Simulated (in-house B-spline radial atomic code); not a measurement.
**Lr⁷⁸⁺: excited configurations**

Aim: the energies of several excited configurations of Lr⁷⁸⁺ above a reference configuration, each from its own self-consistent run.

Method: Dirac-Hartree-Fock, average of configuration, Fermi nucleus, basis-set limit. Code: in-house B-spline radial atomic code version 1.

## (1) The system

* element: lawrencium (Z = 103)
* charge: +78
* electrons: 25
* configuration: [Ar] 3d7
* Hamiltonian: Dirac-Coulomb
* nucleus: Fermi, rms radius 5.947 fm

The outer shells:

[Ar] 3d7
```
[Ar] core
3d [↑↓][↑↓][↑ ][↑ ][↑ ]
```

The boxes draw the filling by Hund's rule, which heavy ions in jj coupling don't follow; these runs average over all states of the configuration.

Settings of the run:

```ini
Z = 103
electrons = 25.0
configuration = [Ar] 3d7
hamiltonian = dirac
method = hf
spin_polarised = False
nucleus = fermi
rms_radius = 5.946506266393366
mass_number = 266
atomic_mass = 266.119874
speed_of_light = 137.035999084
```

The reference is known from an earlier run: -30973.734622 hartree in all. Up to eight levels, counted from the top:

```
orbital  occupation  energy (eV)  <r> (bohr)
  2s1/2           2     -36395.2     0.04684
  2p1/2           2     -35460.5     0.03722
  2p3/2           4     -28563.3     0.04888
  3s1/2           2     -13588.0      0.1198
  3p1/2           2     -13183.3      0.1114
  3p3/2           4     -11418.0      0.1301
  3d3/2         2.8     -10874.2      0.1109
  3d5/2         4.2     -10535.1      0.1163
```

## (2) Configuration [Ar] 3d6 4f1

Changes to the settings of step 1:

```diff
@@ -2,3 +2,3 @@
 electrons = 25.0
-configuration = [Ar] 3d7
+configuration = [Ar] 3d6 4f1
 hamiltonian = dirac
```

The program writes no log. Results of the run, from its result record (rounded, main fields):

```text
{
  "status": "converged",
  "iterations": 7,
  "energy [hartree]": {"total": -30782.9796917, "kinetic": 42189.2680088, "nuclear": -76208.373966, "coulomb": 3559.0554642, "exact_exchange": -322.929198716},
  "breit [hartree]": {"gaunt": 55.80206, "retardation": -5.367448, "frequency_dependence": -1.654556},
  "qed [hartree]": {"self_energy": 55.74374, "uehling": -16.90058, "wichmann_kroll": 1.007859},
  "recoil [hartree]": 0.0379728,
  "total_with_corrections [hartree]": -30694.3106377,
  "orbitals [hartree, bohr; first row names the columns]": [
    ["name", "occ", "eps", "<r>"],
    ["1s1/2", 2.0, -5900.0358, 0.011428],
    ["2s1/2", 2.0, -1341.7064, 0.046817],
    ["2p1/2", 2.0, -1307.4842, 0.037202],
    ["2p3/2", 4.0, -1053.8023, 0.048838],
    ["3s1/2", 2.0, -501.589, 0.11954],
    ["3p1/2", 2.0, -486.84918, 0.11113],
    ["3p3/2", 4.0, -421.59422, 0.12973],
    ["3d3/2", 2.4, -402.32348, 0.11048],
    ["3d5/2", 3.6, -389.74613, 0.1158],
    ["4f5/2", 0.42857, -202.2196, 0.21403],
    ["4f7/2", 0.57143, -200.56818, 0.2171]
  ],
  "sum_r [bohr^k]": {"-1": 740.2715, "1": 2.264339, "2": 0.3031445},
  "energy_minus_base [hartree]": 190.75493,
  "energy_minus_base_with_corrections [hartree]": 190.347323
}
```

It took 0.37 s on 1 thread, shared host.

energy_minus_base is the energy less that of the reference run.

Radial density 4πr²n(r) and radial functions P(r) = rR(r):

| r (bohr) | 4πr²n | 3d5/2 | 4f7/2 |
| --- | --- | --- | --- |
| 0.000947 | 40.37 | 0.0001 | 0.0000 |
| 0.00135 | 59.84 | 0.0002 | 0.0000 |
| 0.00191 | 84.73 | 0.0007 | 0.0000 |
| 0.00272 | 114.7 | 0.0018 | 0.0000 |
| 0.00387 | 144.7 | 0.0048 | 0.0000 |
| 0.00550 | 166.0 | 0.0125 | 0.0001 |
| 0.00782 | 169.4 | 0.0323 | 0.0004 |
| 0.0111 | 155.3 | 0.0801 | 0.0016 |
| 0.0158 | 144.0 | 0.1918 | 0.0058 |
| 0.0225 | 162.1 | 0.4315 | 0.0200 |
| 0.0320 | 191.6 | 0.8872 | 0.0638 |
| 0.0455 | 171.8 | 1.6154 | 0.1867 |
| 0.0647 | 125.7 | 2.4872 | 0.4845 |
| 0.0919 | 135.2 | 3.0332 | 1.0622 |
| 0.131 | 118.7 | 2.6738 | 1.8629 |
| 0.186 | 42.36 | 1.5027 | 2.3624 |
| 0.264 | 6.548 | 0.4481 | 1.9119 |
| 0.376 | 0.6628 | 0.0528 | 0.8025 |
| 0.534 | 0.01721 | 0.0017 | 0.1337 |
| 0.760 | 3.160e-05 | 0.0000 | 0.0058 |

On the record's full grid the radial density has clear maxima near r = 0.0066, 0.032, 0.11 bohr.

## (3) Configuration [Ne] 3s2 3p5 3d7 6g1

Changes to the settings of step 2:

```diff
@@ -2,3 +2,3 @@
 electrons = 25.0
-configuration = [Ar] 3d6 4f1
+configuration = [Ne] 3s2 3p5 3d7 6g1
 hamiltonian = dirac
```

Results of the run:

```text
{
  "status": "converged",
  "iterations": 7,
  "energy [hartree]": {"total": -30620.0192639, "kinetic": 41937.4917079, "nuclear": -75733.0496661, "coulomb": 3493.36235629, "exact_exchange": -317.823662023},
  "breit [hartree]": {"gaunt": 55.21482, "retardation": -5.289158, "frequency_dependence": -1.610536},
  "qed [hartree]": {"self_energy": 55.59343, "uehling": -16.87752, "wichmann_kroll": 1.006079},
  "recoil [hartree]": 0.03794011,
  "total_with_corrections [hartree]": -30531.9442067,
  "orbitals [hartree, bohr; first row names the columns]": [
    ["name", "occ", "eps", "<r>"],
    ["1s1/2", 2.0, -5904.0287, 0.011427],
    ["2s1/2", 2.0, -1344.3394, 0.046807],
    ["2p1/2", 2.0, -1310.256, 0.037217],
    ["2p3/2", 4.0, -1056.3659, 0.048874],
    ["3s1/2", 2.0, -503.5626, 0.1195],
    ["3p1/2", 1.6667, -489.34868, 0.11105],
    ["3p3/2", 3.3333, -424.08268, 0.12957],
    ["3d3/2", 2.8, -404.40111, 0.11042],
    ["3d5/2", 4.2, -391.83765, 0.11572],
    ["6g7/2", 0.44444, -87.551867, 0.54819],
    ["6g9/2", 0.55556, -87.300777, 0.55043]
  ],
  "sum_r [bohr^k]": {"-1": 735.6563, "1": 2.587038, "2": 0.5882127},
  "energy_minus_base [hartree]": 353.715358,
  "energy_minus_base_with_corrections [hartree]": 352.713754
}
```

Wall time 0.41 s (1 thread, shared host).

## (4) Run with [Ar] 3d6 7g1

Changes to the settings of step 3:

```diff
@@ -2,3 +2,3 @@
 electrons = 25.0
-configuration = [Ne] 3s2 3p5 3d7 6g1
+configuration = [Ar] 3d6 7g1
 hamiltonian = dirac
```

Results of the run:

```text
{
  "status": "converged",
  "iterations": 7,
  "energy [hartree]": {"total": -30645.9414423, "kinetic": 42051.2939995, "nuclear": -75853.4359679, "coulomb": 3477.73273378, "exact_exchange": -321.532207692},
  "breit [hartree]": {"gaunt": 55.73157, "retardation": -5.349781, "frequency_dependence": -1.655708},
  "qed [hartree]": {"self_energy": 55.74908, "uehling": -16.90177, "wichmann_kroll": 1.00793},
  "recoil [hartree]": 0.03789862,
  "total_with_corrections [hartree]": -30557.3222136,
  "orbitals [hartree, bohr; first row names the columns]": [
    ["name", "occ", "eps", "<r>"],
    ["1s1/2", 2.0, -5903.4991, 0.011428],
    ["2s1/2", 2.0, -1345.1963, 0.046816],
    ["2p1/2", 2.0, -1310.9698, 0.037201],
    ["2p3/2", 4.0, -1057.2904, 0.048837],
    ["3s1/2", 2.0, -504.83186, 0.11946],
    ["3p1/2", 2.0, -490.12613, 0.11104],
    ["3p3/2", 4.0, -424.74677, 0.12958],
    ["3d3/2", 2.4, -405.58207, 0.11034],
    ["3d5/2", 3.6, -392.97767, 0.11565],
    ["7g7/2", 0.44444, -64.317851, 0.79259],
    ["7g9/2", 0.55556, -64.158151, 0.79512]
  ],
  "sum_r [bohr^k]": {"-1": 736.8255, "1": 2.840713, "2": 0.9643478},
  "energy_minus_base [hartree]": 327.793179,
  "energy_minus_base_with_corrections [hartree]": 327.335747
}
```

Run time: 0.37 s. Hardware: 1 thread, shared host.

## (5) Configuration [Ar] 3d6 5d1

Changes to the settings of step 4:

```diff
@@ -2,3 +2,3 @@
 electrons = 25.0
-configuration = [Ar] 3d6 7g1
+configuration = [Ar] 3d6 5d1
 hamiltonian = dirac
```

Results of the run:

```text
{
  "status": "converged",
  "iterations": 7,
  "energy [hartree]": {"total": -30715.3338309, "kinetic": 42124.5218947, "nuclear": -76032.0173116, "coulomb": 3514.16565681, "exact_exchange": -322.004070739},
  "breit [hartree]": {"gaunt": 55.82522, "retardation": -5.369598, "frequency_dependence": -1.655988},
  "qed [hartree]": {"self_energy": 55.74926, "uehling": -16.9007, "wichmann_kroll": 1.007868},
  "recoil [hartree]": 0.03790244,
  "total_with_corrections [hartree]": -30626.6398648,
  "orbitals [hartree, bohr; first row names the columns]": [
    ["name", "occ", "eps", "<r>"],
    ["1s1/2", 2.0, -5901.7526, 0.011428],
    ["2s1/2", 2.0, -1343.5379, 0.04682],
    ["2p1/2", 2.0, -1309.2821, 0.037205],
    ["2p3/2", 4.0, -1055.6446, 0.048843],
    ["3s1/2", 2.0, -503.46329, 0.1195],
    ["3p1/2", 2.0, -488.72802, 0.11109],
    ["3p3/2", 4.0, -423.41177, 0.12965],
    ["3d3/2", 2.4, -404.18379, 0.11039],
    ["3d5/2", 3.6, -391.59851, 0.1157],
    ["5d3/2", 0.4, -135.03554, 0.40013],
    ["5d5/2", 0.6, -132.68182, 0.40815]
  ],
  "sum_r [bohr^k]": {"-1": 738.5593, "1": 2.452451, "2": 0.4371961},
  "energy_minus_base [hartree]": 258.400791,
  "energy_minus_base_with_corrections [hartree]": 258.018096
}
```

It took 0.27 s on 1 thread, shared host.

## (6) Configuration [Ne] 3s2 3p5 3d7 5d1

Changes to the settings of step 5:

```diff
@@ -2,3 +2,3 @@
 electrons = 25.0
-configuration = [Ar] 3d6 5d1
+configuration = [Ne] 3s2 3p5 3d7 5d1
 hamiltonian = dirac
```

Results of the run:

```text
{
  "status": "converged",
  "iterations": 7,
  "energy [hartree]": {"total": -30666.194632, "kinetic": 41987.3761803, "nuclear": -75850.9547221, "coulomb": 3515.6646282, "exact_exchange": -318.280718404},
  "breit [hartree]": {"gaunt": 55.30654, "retardation": -5.308323, "frequency_dependence": -1.610858},
  "qed [hartree]": {"self_energy": 55.59388, "uehling": -16.87651, "wichmann_kroll": 1.00602},
  "recoil [hartree]": 0.0379057,
  "total_with_corrections [hartree]": -30578.0459818,
  "orbitals [hartree, bohr; first row names the columns]": [
    ["name", "occ", "eps", "<r>"],
    ["1s1/2", 2.0, -5902.8722, 0.011427],
    ["2s1/2", 2.0, -1343.2728, 0.046811],
    ["2p1/2", 2.0, -1309.1598, 0.037221],
    ["2p3/2", 4.0, -1055.3119, 0.04888],
    ["3s1/2", 2.0, -502.78274, 0.11954],
    ["3p1/2", 1.6667, -488.53978, 0.11109],
    ["3p3/2", 3.3333, -423.33369, 0.12963],
    ["3d3/2", 2.8, -403.59177, 0.11047],
    ["3d5/2", 4.2, -391.04675, 0.11578],
    ["5d3/2", 0.4, -135.00331, 0.40023],
    ["5d5/2", 0.6, -132.64695, 0.40826]
  ],
  "sum_r [bohr^k]": {"-1": 736.801, "1": 2.443399, "2": 0.4345969},
  "energy_minus_base [hartree]": 307.53999,
  "energy_minus_base_with_corrections [hartree]": 306.611979
}
```

It took 0.29 s on 1 thread, shared host.

## (7) The excitation energies

| net move | configuration | energy above the reference (eV) | with Breit, QED, recoil (eV) | largest <r> (bohr) |
| --- | --- | --- | --- | --- |
| 3d → 4f | [Ar] 3d6 4f1 | 5190.71 | 5179.61 | 0.217 |
| 3d → 5d | [Ar] 3d6 5d1 | 7031.44 | 7021.03 | 0.408 |
| 3p → 5d | [Ne] 3s2 3p5 3d7 5d1 | 8368.59 | 8343.34 | 0.408 |
| 3d → 7g | [Ar] 3d6 7g1 | 8919.71 | 8907.26 | 0.795 |
| 3p → 6g | [Ne] 3s2 3p5 3d7 6g1 | 9625.09 | 9597.83 | 0.550 |

Quantum defects of the promoted electron, δ = n − ζ/√(−2ε) with ζ = 79 and ε its orbital energy in hartree:

| promotion | δ |
| --- | --- |
| 3d → 4f | 0.063 |
| 3d → 5d | 0.168 |
| 3p → 5d | 0.167 |
| 3d → 7g | 0.030 |
| 3p → 6g | 0.025 |

**Reading.** The lowest of them is 3d → 4f at 5190.71 eV and the highest 3p → 6g at 9625.09 eV. Of those tabulated, the defect is largest for 5d (0.17) and least for 6g (0.03); at this charge much of the defect is relativistic. Two partly filled shells share a symmetry and can mix in the average, which may lower the energy, for: 3d → 5d; 3p → 5d. These are averages over configurations, without correlation, not spectroscopic levels.
